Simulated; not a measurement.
# Ta2O5: rattled cells, part 2 of 2

The task, for Ta2O5: see what random moves of the atoms cost.

DFT r2SCAN, scalar-relativistic, plane waves, PAW.

### 7 Point rms move = 0.066 Å

Contents of input.yaml:

```yaml
crystal:
  lattice:
    - [3.6059863575, 0.1041186819, 0.0059653751]
    - [0.1095635255, 3.9022158801, -0.0073709077]
    - [0.0105066091, -0.0123369684, 6.2769744523]
  atoms:
    - { symbol: Ta, position: [0.5003571525, -0.0066875289, 0.5046640642] }
    - { symbol: Ta, position: [-0.0001321602, -0.0040912227, -0.0070490714] }
    - { symbol: O, position: [0.5108731858, 0.5108962454, 0.5118896324] }
    - { symbol: O, position: [-0.0045806071, -0.0097447583, 0.6812937157] }
    - { symbol: O, position: [0.0055925218, 0.5134599472, 0.0070997772] }
    - { symbol: O, position: [0.501141685, -0.0017738483, -0.01179805] }
    - { symbol: O, position: [-0.0132517779, -0.0020588344, 0.3138999318] }
basis:
  ecutwfc: 500
kpoints:
  mp_grid: { grid: [8, 8, 4] }
hamiltonian:
  xc: r2scan
scf:
  occupations: { method: gaussian, width: 0.05 }
output:
  forces: true
  stress: true
  eigenvalues: true
  write_density: true
  write_potential: true
  elf: true
  volumetric_format: npy
```

Run with:

```bash
$ dft run input.yaml --threads 2 --pin off --max-ram 5120MiB --backend cpu --events-out ev --progress --plain --runs-dir out
```

Output:

```text
Warning: RAYON_NUM_THREADS=2 ignored (pool sized by the plan → 2); use --threads N
Engine: dft, x86_64-unknown-linux-gnu
Pseudopotentials: kind: paw
Pseudopotential: Ta, paw, valence charge 13, recommended cutoff 500 eV (meta_gga), Ta.paw
Pseudopotential: O, paw, valence charge 6, recommended cutoff 500 eV (meta_gga), O.paw
Functional definition: r2SCAN
  parameter k0 = 0.174
  parameter k1 = 0.065
  parameter a1 = 4.9479
  exchange = r2scan_x(k0 = k0, k1 = k1, a1 = a1)
  correlation = r2scan_c
Crystal: 7 atoms, lattice volume = 88.253 Å³
Basis set: ecut = 500 eV, 2245 PW (Γ), exchange–correlation on 108×120×192 points (64 copies of the dense FFT grid, shifted against one another)
Bands: 35, of which v1, the nominal top of the filled ones, is band 28 counted from 1 (27 counted from 0)
Symmetry: 1 space group operations
Space group: P1 (ITA 1), of the structure as read, at distance tolerance 4.5e-5 Å
k-points: 132 of 256 (time reversal used)
Non-local potential: Ta, projectors of the file, l = 0: 3, l = 1: 2, l = 2: 2, l = 3: 1
Non-local potential: O, projectors of the file, l = 0: 2, l = 1: 2, l = 2: 1
PAW form: soft (Blöchl's): semilocal exchange-correlation on the pseudo side does not see the compensation charge
PAW frozen core: Ta, regenerated for the run's functional (the file was generated under x = pbe(κ = 0.804, μ = 0.2195149727645171), c = pbe(β = 0.06672455060314922))
PAW frozen core: O, regenerated for the run's functional (the file was generated under x = pbe(κ = 0.804, μ = 0.2195149727645171), c = pbe(β = 0.06672455060314922))
PAW one-centre angular grid: Ta, 590 points (default); XC on 160 Gauss nodes
PAW one-centre angular grid: O, 302 points (default); XC on 160 Gauss nodes
Initial density: superposition of atomic densities (neutral atoms: chi_scale 0, normalization atom), corrected by the library's trained network
Initial wavefunctions: pseudopotential atomic-orbital guess
Functional: x = r2scan, c = r2scan; τ floored in thin density (d = 2e-4 eV/Å³)
SCF iter   1: F=—  HF=-22737.409557 eV  |F-HF|=—  |Δ(HF+E_count)|=         —  Δρ=1.63e-2  dr2=3.22e-1  dr2_τ=5.61e-1  ethr=1.77e-3  ⟨swp⟩=6.0  Hψ=19242  notcnv=0  defer=1
preconditioner: auto → Resta (q_TF=auto, 2.529 Å⁻¹)  ε∞=5.4  [insulator: Δε(μ)=1.241 eV  Ē_g=11.960 eV  σ=0.050 eV  W_gap=1.00  n_scr=24 (ndim 8)  ℏωp=25.0 eV  f_vac=0.093  D(μ)=0.00/eV (n_scr^D=0)  ε∞_Penn≈5.4]
SCF iter   2: F=—  HF=-22737.450746 eV  |F-HF|=—  |Δ(HF+E_count)|=   4.12e-2  Δρ=7.72e-3  dr2=3.24e-2  dr2_τ=1.45e-2  ethr=5.76e-4  ⟨swp⟩=2.7  Hψ=8771  notcnv=0  defer=289
SCF iter   3: F=—  HF=-22737.450059 eV  |F-HF|=—  |Δ(HF+E_count)|=   6.87e-4  Δρ=3.52e-3  dr2=1.09e-2  dr2_τ=7.76e-4  ethr=5.79e-5  ⟨swp⟩=2.5  Hψ=6637  notcnv=0  defer=289
SCF iter   4: F=—  HF=-22737.449005 eV  |F-HF|=—  |Δ(HF+E_count)|=   1.05e-3  Δρ=1.01e-3  dr2=9.66e-4  dr2_τ=1.60e-4  ethr=1.95e-5  ⟨swp⟩=2.6  Hψ=7398  notcnv=0  defer=289
SCF iter   5: F=—  HF=-22737.448929 eV  |F-HF|=—  |Δ(HF+E_count)|=   7.58e-5  Δρ=4.35e-4  dr2=1.74e-4  dr2_τ=1.97e-5  ethr=1.72e-6  ⟨swp⟩=2.0  Hψ=6573  notcnv=0  defer=289
SCF iter   6: F=—  HF=-22737.448945 eV  |F-HF|=—  |Δ(HF+E_count)|=   1.57e-5  Δρ=1.81e-4  dr2=2.88e-5  dr2_τ=3.55e-6  ethr=3.10e-7  ⟨swp⟩=2.0  Hψ=6737  notcnv=0  defer=289
SCF iter   7: F=—  HF=-22737.448949 eV  |F-HF|=—  |Δ(HF+E_count)|=   3.61e-6  Δρ=7.88e-5  dr2=4.58e-6  dr2_τ=7.10e-7  ethr=5.14e-8  ⟨swp⟩=2.0  Hψ=7015  notcnv=0  defer=289
SCF iter   8: F=—  HF=-22737.448949 eV  |F-HF|=—  |Δ(HF+E_count)|=   5.16e-7  Δρ=1.96e-5  dr2=3.35e-7  dr2_τ=3.57e-8  ethr=8.18e-9  ⟨swp⟩=2.0  Hψ=6693  notcnv=0  defer=289
SCF iter   9: F=-22737.448949 eV  HF=-22737.448949 eV  |F-HF|=6.96e-8  |Δ(HF+E_count)|=   1.54e-7  Δρ=1.13e-5  dr2=9.71e-8  dr2_τ=1.33e-8  ethr=1.79e-10  ⟨swp⟩=14.8  Hψ=34006  notcnv=0
SCF 1 converged in 9 iterations: F = -22737.448949 eV  dr2 = 9.71e-8
SCF converged after 9 iterations
Free energy (F): -22737.448949 eV
Harris-Foulkes:  -22737.448949 eV  (|F-HF|=6.96e-8)
Internal energy: -22737.448949 eV  (E = F + TS)
E sigma→0 (E₀):  -22737.448949 eV
Fermi energy:    9.376304 eV
--- Per-component energies (eV) ---
  E_band       = -522.478860
  E_kinetic    = 1612.571851
  E_local      = -3752.827767  (includes V_loc(G=0)·N_el)
  E_nonlocal   = 266.432887
  E_hartree    = 1345.966624
  E_xc         = -774.091084
  E_vxc        = -969.448022  (∫ρ·V_xc dr)
  E_paw        = -17647.370941  (= ΣΔE_a)
  E_vpaw       = -427.236235  (= ΣTr[D̂ρ^β])
  E_aug_tail   = 0.005350  (compensation charges beyond the density's cutoff)
  E_vtau       = 56.088587  (kinetic-family band-sum trace: ∫τ·v_τ [+ j·A + Jᵃ·Aᵃ] dr)
  E_ewald      = -3786.463603
  E_core_change = -1.672265  (= ΣΔE_core)
  E_smearing   = -0.000000  (= −TS)
  E_closure    = 0.000000  (closes the sum)
  Σ components = -22737.448949   (vs F -22737.448949, Δ=0.00e0)
--- Forces (eV/Å), atoms counted from 1 ---
  atom   1  Ta     0.35163452    -0.27327385    -0.27366440
  atom   2  Ta     0.27239968     0.07719958     1.47193880
  atom   3  O     -0.25144404    -0.16340956    -0.02248932
  atom   4  O      0.01130232     0.47978498    -1.51878843
  atom   5  O      0.05132073    -0.97016717    -0.11390322
  atom   6  O     -0.47293126     0.52437691    -0.65331007
  atom   7  O      0.03773313     0.32548094     1.11011024
  max |Σ_I F_I| component: 1.06e-4 eV/Å
--- Stress (GPa, compression-positive) ---
       15.940656      -4.394038       0.041190
       -4.394046      -5.466230       0.320532
        0.041183       0.320539      13.576419
  P = ⅓ Tr σ = 8.0169 GPa (80.169 kbar)
--- Band table (eV; the first three rows and the last of 132) ---
  k-point 0: bands = ["-62.9945", "-60.1229", "-28.8829", "-28.6025", "-28.4852", "-26.4173", "-26.2733", "-25.9279", "-11.5962", "-11.1036", "-10.7766", "-9.4526", "-8.8932", "1.4544", "2.5028", "4.7442", "4.9053", "4.9820", "5.3952", "5.9551", "5.9954", "6.3960", "6.6951", "7.2192", "7.2299", "7.9929", "8.0618", "8.4740", "9.8338", "10.2749", "10.6402", "11.7154", "12.0032", "13.2341", "14.4750"]
  k-point 1: bands = ["-62.9945", "-60.1229", "-28.8816", "-28.6025", "-28.4851", "-26.4175", "-26.2763", "-25.9280", "-11.4554", "-11.1132", "-10.7354", "-9.7123", "-8.8864", "2.0006", "2.6012", "4.6630", "4.7774", "4.9849", "5.3996", "5.8146", "6.0469", "6.3988", "6.5114", "6.6365", "7.1747", "7.8320", "8.0536", "8.4753", "10.2087", "10.2798", "10.7495", "11.9831", "12.1248", "13.0713", "14.8804"]
  k-point 2: bands = ["-62.9945", "-60.1229", "-28.8802", "-28.6025", "-28.4850", "-26.4176", "-26.2792", "-25.9280", "-11.2686", "-11.1504", "-10.6275", "-10.0509", "-8.8829", "2.6984", "2.8018", "4.5317", "4.7029", "4.8455", "5.4104", "5.5437", "5.7933", "6.1042", "6.4836", "6.4898", "7.1381", "7.7604", "8.0453", "8.4760", "10.2846", "10.5930", "10.8703", "11.9788", "12.5765", "12.8969", "15.0906"]
  k-point 131: bands = ["-62.9914", "-60.1199", "-28.8515", "-28.7065", "-28.6300", "-26.7591", "-26.2510", "-26.0365", "-10.6185", "-9.9327", "-9.4851", "-8.4286", "-7.4768", "1.2419", "1.3635", "1.6307", "2.6039", "3.0554", "3.5474", "4.1798", "4.5181", "4.6129", "5.0209", "5.3173", "5.8190", "6.2635", "8.1045", "9.0766", "10.3419", "12.6044", "12.8600", "13.5077", "15.5013", "15.6393", "17.1859"]
```

Run time: 26 s. Hardware: 2 threads of Oxide Virtual Turin-like (Zen 5), shared host; peak memory 0.75 GiB.

Density in a lattice plane of the grid's cell (edges 3.61 and 6.28 Å, at 0.990 of the third edge), which holds Ta and O.

Values in e/Å³, 12 rows by 6 columns:
```
4.12 1.83 1.18 3.44 1.23 1.80
1.02 0.37 0.23 0.36 0.24 0.39
4.16 0.97 0.14 0.08 0.16 1.11
7.21 1.81 0.32 0.41 0.34 2.08
1.92 0.77 1.83 3.90 1.83 0.83
0.27 0.29 3.18 3.35 3.20 0.31
1.65 0.63 1.52 3.49 1.58 0.82
6.98 1.52 0.27 0.28 0.33 2.28
4.50 0.92 0.12 0.06 0.16 1.30
0.87 0.32 0.15 0.19 0.16 0.38
3.59 1.38 0.77 1.94 0.78 1.38
3.21 3.47 2.40 7.41 2.51 3.46
```
Columns run along the first of these edges and rows up along the second, over one cell in 6 and 12 even steps from the bottom left corner. Atoms in the plane (fractional): Ta at (0.50, 0.50), Ta at (1.00, 0.99), O at (1.00, 0.68), O at (0.50, 0.99), O at (0.99, 0.31).

ELF in the same plane.

Ten even steps from '0' (0.02) to '9' (0.81):
```
36845986895486
88624999994168
32101578751012
76521123211357
99973000013799
47984100015996
58983134313897
99953799963599
66415864685146
00016830386100
65315975785145
99942688863599
68983122214997
47985100026996
99973100015899
88631011001478
22101356520012
87513799972157
57844998994387
03855973795583
```
Columns run along the first of these edges and rows up along the second, over one cell in 14 and 20 even steps from the bottom left corner. Atoms in the plane (fractional): Ta at (0.50, 0.50), Ta at (1.00, 0.99), O at (1.00, 0.68), O at (0.50, 0.99), O at (0.99, 0.31).

Both are smooth fields of the valence electrons: close to the nuclei they are not physical.

The highest ELF values outside the cores: 0.85 in the shell around O, 0.6 Å from O; 0.84 beside O, off the lines to its neighbours, 0.6 Å from O; 0.83 on the O–Ta line, 0.7 Å from O.

### 8 Point rms move = 0.151 Å

Contents of input.yaml:

```yaml
crystal:
  lattice:
    - [3.565250104, -0.1331129095, -0.1888422072]
    - [-0.1400739942, 3.9377648707, 0.09758573]
    - [-0.3326012537, 0.163332945, 6.1042142714]
  atoms:
    - { symbol: Ta, position: [0.4991601374, -0.0192147894, 0.493921364] }
    - { symbol: Ta, position: [0.0284923023, -0.0033294893, 0.016147102] }
    - { symbol: O, position: [0.5319613146, 0.4950326693, 0.5129408764] }
    - { symbol: O, position: [0.0290186225, 0.00388885, 0.6938561412] }
    - { symbol: O, position: [-0.0118799333, 0.4836210005, -0.0082188375] }
    - { symbol: O, position: [0.4451041092, 0.0089329196, -0.0112287109] }
    - { symbol: O, position: [-0.0218565529, 0.0310688392, 0.3025820648] }
basis:
  ecutwfc: 500
kpoints:
  mp_grid: { grid: [8, 8, 4] }
hamiltonian:
  xc: r2scan
scf:
  occupations: { method: gaussian, width: 0.05 }
output:
  forces: true
  stress: true
  eigenvalues: true
```

Run with:

```bash
$ dft run input.yaml --threads 2 --pin off --max-ram 5120MiB --backend cpu --events-out ev --progress --plain --runs-dir out
```

Output, cut to the lines that bear on the results:

```text
Warning: RAYON_NUM_THREADS=2 ignored (pool sized by the plan → 2); use --threads N
[...]
[... 4 set-up lines as earlier in the session ...]
[...]
Crystal: 7 atoms, lattice volume = 85.288 Å³
Basis set: ecut = 500 eV, 2169 PW (Γ), exchange–correlation on 108×120×180 points (64 copies of the dense FFT grid, shifted against one another)
Bands: 35, of which v1, the nominal top of the filled ones, is band 28 counted from 1 (27 counted from 0)
[... 1 set-up line as earlier in the session ...]
Space group: P1 (ITA 1), of the structure as read, at distance tolerance 4.4e-5 Å
k-points: 132 of 256 (time reversal used)
[...]
SCF iter   1: F=—  HF=-22733.227726 eV  |F-HF|=—  |Δ(HF+E_count)|=         —  Δρ=2.02e-2  dr2=5.11e-1  dr2_τ=7.93e-1  ethr=1.77e-3  ⟨swp⟩=6.1  Hψ=19543  notcnv=0  defer=3
[...]
SCF iter  10: F=-22733.253573 eV  HF=-22733.253573 eV  |F-HF|=1.69e-8  |Δ(HF+E_count)|=  9.09e-11  Δρ=6.99e-6  dr2=3.72e-8  dr2_τ=5.72e-9  ethr=1.79e-10  ⟨swp⟩=9.8  Hψ=18600  notcnv=0
[...]
SCF converged after 10 iterations
Free energy (F): -22733.253573 eV
[...]
E sigma→0 (E₀):  -22733.253573 eV
Fermi energy:    9.815150 eV
[...]
--- Forces (eV/Å), atoms counted from 1 ---
  atom   1  Ta     0.64746701    -0.01355514     2.19774084
  atom   2  Ta   -19.59741846    -1.14895215    -1.99476339
  atom   3  O     -0.60063501     0.88048597    -0.68542370
  atom   4  O     -1.47905362    -0.32864061    -4.93458179
  atom   5  O     -0.58605286     1.39413196     0.44599642
  atom   6  O     21.99284219    -0.32835286    -2.33556161
  atom   7  O     -0.37689332    -0.45512806     7.30646743
[...]
--- Stress (GPa, compression-positive) ---
       58.736229       5.322853      -2.193063
        5.322849     -12.387881      -1.430782
       -2.193079      -1.430773      44.678977
  P = ⅓ Tr σ = 30.3424 GPa (303.424 kbar)
--- Band table (eV; the first three rows and the last of 132) ---
[...]
```

It took 25 s on 2 threads of Oxide Virtual Turin-like (Zen 5), shared host; peak memory 0.75 GiB.

### 9 All points together

All points in order; energies are free energies above the reference cell:

| rms move (Å) | ΔE (meV/atom) | largest force (eV/Å) | shortest distance (Å) | pressure (GPa) | gap on the mesh (eV) |
| --- | --- | --- | --- | --- | --- |
| 0.000 | 0.0 | 0.00 | 1.83 | 0.0 | 0.64 |
| 0.066 | 50.6 | 1.59 | 1.80 | 8.0 | 0.59 |
| 0.151 | 649.9 | 22.12 | 1.51 | 30.3 | 0.38 |
| 0.378 | 2585.5 | 72.91 | 1.30 | 74.7 | 1.37 |
| 0.452 | 2737.5 | 89.80 | 1.26 | 89.2 | 1.74 |
| 0.512 | 6583.8 | 177.26 | 1.14 | 150.2 | 0.30 |

### 10 Outcome

This closing draws on all 2 parts.

| quantity | value |
| --- | --- |
| costliest cell | 6583.8 meV/atom at an rms move of 0.512 Å |

**Reading.** The cost runs from 50.6 to 6583.8 meV/atom. Energy over the square of the rms move lies between 11.7 and 28.5 eV/Å² per atom; a harmonic solid under isotropic random moves would keep it roughly constant, while strain and close contacts change it. The gap on the mesh stays between 0.30 and 1.74 eV. Spin-orbit coupling is left out, which matters for the bands of Ta. Where forces pass 15 eV/Å atoms stand far too close, the PAW spheres overlap strongly and those numbers are rough.
